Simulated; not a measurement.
# NbC: response to strain, part 2 of 2

NbC is deformed so: equal xx and yy strain of +1 %. What stress and forces result, by LAPW, PAW and all-electron datasets made for the crystal?

DFT PBEsol; a database cell (COD). «Crystal datasets» are all-electron PAW datasets made for this crystal. The steps go on from the part before.

## Step 5: Datasets made for this crystal

input.yaml

```yaml
crystal:
  lattice:
    - [0.0, 2.222, 2.2]
    - [2.222, 0.0, 2.2]
    - [2.222, 2.222, 0.0]
  atoms:
    - { symbol: Nb, position: [0.0, 0.0, 0.0] }
    - { symbol: C, position: [0.5, 0.5, 0.5] }
kpoints:
  mp_grid: { grid: [14, 14, 14] }
scf:
  occupations: { method: fermi_dirac, width: 0.05 }
hamiltonian:
  xc: pbesol
  pseudopotentials: { kind: all_electron, datasets: crystal }
output:
  forces: true
  stress: true
  eigenvalues: true
  efg: { contact_densities: true }
```

Command:

```
$ dft run input.yaml --threads 1 --pin off --max-ram 3072MiB --backend cpu --events-out ev --progress --plain --runs-dir out
```

The program printed:

```text
hamiltonian.pseudopotentials.datasets: crystal makes datasets for this crystal and solves the spheres of its atoms anew in each pass: cutoff 340.0 eV, the density's 1360.0 eV; for an error of 0.50 meV an atom under PBE, 1.0 meV for the cell; an energy difference from a run of another recipe may be off by several times the error for the cell, under r2SCAN by more, where some 0.1 meV an atom stays at smaller errors; C in spheres of 0.963 Å, 4 of its electrons in bands; Nb in spheres of 1.233 Å, 13 of its electrons in bands
band count auto-derived: 15 (N_el = 17.0; filled up to band 9; 13 by the electrons, moments and atoms)
Nb: output.efg is read without spin–orbit coupling, which moves field gradients at and beside such atoms by some per cent and up to a factor of two; PAW files take it under magnetization.noncollinear and magnetization.spin_orbit
Engine: dft
Pseudopotentials: kind: all_electron
Pseudopotential: Nb, paw, valence charge 13, recommended cutoff 340 eV (normal), Koelling and Harmon's equation, gaussian nucleus
Pseudopotential: C, paw, valence charge 4, recommended cutoff 340 eV (normal), Koelling and Harmon's equation, gaussian nucleus
Functional definition: PBEsol
  exchange = pbesol_x
  correlation = pbesol_c
Crystal: 2 atoms, lattice volume = 21.724 Å³
Basis set: ecut = 340 eV, 323 PW (Γ), exchange–correlation on 40×40×40 points (8 copies of the dense FFT grid, shifted against one another)
Bands: 15, of which v1, the nominal top of the filled ones, is band 9 counted from 1 (8 counted from 0)
Symmetry: 16 space group operations
Space group: I4/mmm (ITA 139), of the structure as read, at distance tolerance 2.8e-5 Å
k-points: 244 of 2744
Non-local potential: Nb, projectors of the file, l = 0: 2, l = 1: 2, l = 2: 2
Non-local potential: C, projectors of the file, l = 0: 1, l = 1: 1
PAW form: soft (Blöchl's): semilocal exchange-correlation on the pseudo side does not see the compensation charge
PAW one-centre angular grid: Nb, 590 points (default); XC on its mesh's 1853 points in the sphere
PAW one-centre angular grid: C, 110 points (default); XC on its mesh's 1957 points in the sphere
Initial density: superposition of atomic densities (neutral atoms: chi_scale 0, normalization atom)
Initial wavefunctions: pseudopotential atomic-orbital guess
Functional: x = pbesol(κ = 0.804, μ = 0.12345679012345678), c = pbesol(β = 0.046)
iter 1 solved again at ethr=8.25e-2 eV; its pass at ethr=1.00e-1 eV (dr2=1.40e1 eV) is discarded
SCF iter   1: F=—  HF=-104926.190386 eV  |F-HF|=—  |Δ(HF+E_count)|=         —  Δρ=2.16e-1  dr2=1.42e1  ethr=8.25e-2  ⟨swp⟩=2.0  Hψ=19989  notcnv=0
preconditioner: auto → none  [metal: Δε(μ)=0.011 eV  Ē_g=22.487 eV  σ=0.050 eV  W_gap=0.06  n_scr=8 (ndim 8)  ℏωp=30.9 eV  f_vac=0.000  D(μ)=0.87/eV (n_scr^D=8)  sad-step TF]
iter 2 solved again at ethr=8.12e-3 eV; its pass at ethr=8.25e-2 eV (dr2=1.38e0 eV) is discarded
SCF iter   2: F=—  HF=-104923.106673 eV  |F-HF|=—  |Δ(HF+E_count)|=    3.08e0  Δρ=6.79e-2  dr2=1.37e0  ethr=8.12e-3  ⟨swp⟩=2.1  Hψ=14712  notcnv=0  defer=13
SCF iter   3: F=—  HF=-104922.804045 eV  |F-HF|=—  |Δ(HF+E_count)|=   3.03e-1  Δρ=4.16e-2  dr2=3.55e-1  ethr=8.08e-3  ⟨swp⟩=3.3  Hψ=9403  notcnv=0  defer=18
SCF iter   4: F=—  HF=-104922.770254 eV  |F-HF|=—  |Δ(HF+E_count)|=   3.38e-2  Δρ=1.42e-2  dr2=3.18e-2  ethr=2.09e-3  ⟨swp⟩=2.2  Hψ=7358  notcnv=0  defer=24
SCF iter   5: F=—  HF=-104922.765364 eV  |F-HF|=—  |Δ(HF+E_count)|=   4.89e-3  Δρ=3.07e-3  dr2=1.63e-3  ethr=1.87e-4  ⟨swp⟩=2.8  Hψ=10612  notcnv=0  defer=9
SCF iter   6: F=—  HF=-104922.765761 eV  |F-HF|=—  |Δ(HF+E_count)|=   3.97e-4  Δρ=7.62e-4  dr2=7.59e-5  ethr=9.57e-6  ⟨swp⟩=2.7  Hψ=6065  notcnv=0
SCF iter   7: F=—  HF=-104922.765746 eV  |F-HF|=—  |Δ(HF+E_count)|=   1.50e-5  Δρ=1.71e-4  dr2=3.81e-6  ethr=4.47e-7  ⟨swp⟩=2.8  Hψ=9022  notcnv=0  defer=2
SCF iter   8: F=—  HF=-104922.765745 eV  |F-HF|=—  |Δ(HF+E_count)|=   1.14e-6  Δρ=2.40e-5  dr2=1.29e-7  ethr=2.24e-8  ⟨swp⟩=3.0  Hψ=6455  notcnv=0
SCF iter   9: F=-104922.765745 eV  HF=-104922.765745 eV  |F-HF|=1.16e-9  |Δ(HF+E_count)|=   3.80e-8  Δρ=2.13e-6  dr2=1.40e-9  ethr=7.60e-10  ⟨swp⟩=2.8  Hψ=6121  notcnv=0
SCF 1 converged in 9 iterations: F = -104922.765746 eV  dr2 = 1.40e-9
  Residual-converged pass: ⟨swp⟩=3.1  Hψ=6858  notcnv=0  max |occ|·‖R‖ = 5.3e-6 eV (tolerance 5.3e-6 eV)  dr2=1.37e-9  dr2_onsite=2.01e-10  max |Δocc| = 6.1e-9
SCF converged after 9 iterations
Free energy (F): -104922.765746 eV
Harris-Foulkes:  -104922.765746 eV  (|F-HF|=1.16e-9)
Internal energy: -104922.760085 eV  (E = F + TS)
E sigma→0 (E₀):  -104922.762916 eV
Entropy (-TS):   -0.005661 eV (-2.830 meV/atom)
Past the cutoff: the bands carry plane waves up to 1.75 times it, of which those up to 1.5 times it add -0.000245 eV an atom, each by itself; the spheres take 0.000142 eV an atom off the energy for waves past 1.75 times it
By the cutoff:   a pressure is off by up to 0.007 GPa (1.2 times the spheres' own share and the shells' term, over an atom's volume, and 0.004 GPa: a bound that held against runs at twice the plane waves)
Past the cutoffs: a stress includes 0.0015 GPa for waves and charges beyond them, in addition to the slope of what the spheres take
In the spheres:  the bands' charges fall short by 4.6e-7 e at most (sound up to 1e-3)
Fermi energy:    21.172733 eV
--- Per-component energies (eV) ---
  The terms above E_closure are by the made datasets' own strengths, without shells solved beside the bands.
--- Forces (eV/Å), atoms counted from 1 ---
  atom   1  Nb     0.00000000     0.00000000     0.00000000
  atom   2  C      0.00000000     0.00000000     0.00000000
  max |Σ_I F_I| component: 6.31e-30 eV/Å
--- Stress (GPa, compression-positive) ---
        2.506067       0.000000       0.000000
        0.000000       2.506067       0.000000
        0.000000       0.000000       8.819893
  P = ⅓ Tr σ = 4.6107 GPa (46.107 kbar)
--- PAW observables at the nuclei: V_zz in 10²¹ V/m², potentials from the cell's mean, atoms counted from 1 ---
  atom   1  Nb V_zz =    -1.940827   η = 0.0000   by run symmetry: allowed
            electrostatic potential = -6143.242596 V   contact ρ = 540087.945396 e/Å³
  atom   2  C  V_zz =    -0.154540   η = 0.0000   by run symmetry: allowed
            electrostatic potential = -426.089855 V   contact ρ = 862.289036 e/Å³
--- Band table (eV; the first three rows and the last of 244) ---
  k-point 0: bands = ["-34.4401", "-10.1666", "-10.1666", "-10.1661", "7.5599", "19.7016", "19.7016", "19.8132", "20.8626", "20.8626", "20.9239", "21.4331", "21.5416", "29.0733"]
  k-point 1: bands = ["-34.4341", "-10.2165", "-10.1715", "-10.1705", "7.6960", "19.1510", "19.4483", "19.5279", "20.2294", "20.2688", "21.2155", "22.5878", "22.6927", "29.3098"]
  k-point 2: bands = ["-34.4172", "-10.3548", "-10.1853", "-10.1822", "8.0873", "18.0831", "18.4881", "18.5471", "20.4387", "20.4737", "21.6487", "24.1237", "24.2462", "29.8883"]
  k-point 243: bands = ["-34.2727", "-10.9938", "-10.4971", "-10.4971", "8.8822", "16.7377", "17.3548", "19.7697", "19.7697", "23.2198", "24.5256", "24.5256", "28.0707", "31.4352"]
```

It took 12 s on 1 thread of AMD EPYC 9R45 (Zen 5), shared host; peak memory 0.66 GiB.

Result: pressure 4.61 GPa; no gap; Vzz Nb1 -1.94 (η = 0.00), C2 -0.15 (η = 0.00) (10²¹ V/m²).

## Step 6: Side by side

Stress (GPa, compression positive):

| method | xx | yy | zz | yz | xz | xy |
| --- | --- | --- | --- | --- | --- | --- |
| LAPW | 2.51 | 2.51 | 8.82 | 0.00 | 0.00 | 0.00 |
| PAW | 2.55 | 2.55 | 8.87 | 0.00 | 0.00 | 0.00 |
| crystal datasets | 2.51 | 2.51 | 8.82 | 0.00 | 0.00 | 0.00 |

| method | pressure (GPa) | Vzz Nb1 (10²¹ V/m²) | Vzz C2 (10²¹ V/m²) | SCF cycles, all passes |
| --- | --- | --- | --- | --- |
| LAPW | 4.61 | – | – | 10 |
| PAW | 4.66 | -1.88 | -0.15 | 6 |
| crystal datasets | 4.61 | -1.94 | -0.15 | 9 |

## Step 7: Outcome

This closing draws on all 2 parts.

| quantity | value |
| --- | --- |
| pressure | LAPW 4.61, PAW 4.66, crystal datasets 4.61 GPa |
| largest shear or deviatoric stress (LAPW) | 4.21 GPa |

In words: The largest part of the stress beyond the pressure is 4.21 GPa in size, in the zz component; the atoms are carried along and not relaxed. No run of the undeformed cell stands beside it, so the pressure holds what the given cell had before the change. PAW: stress within 0.05 GPa of LAPW. Crystal datasets: stress within 0.01 GPa of LAPW.
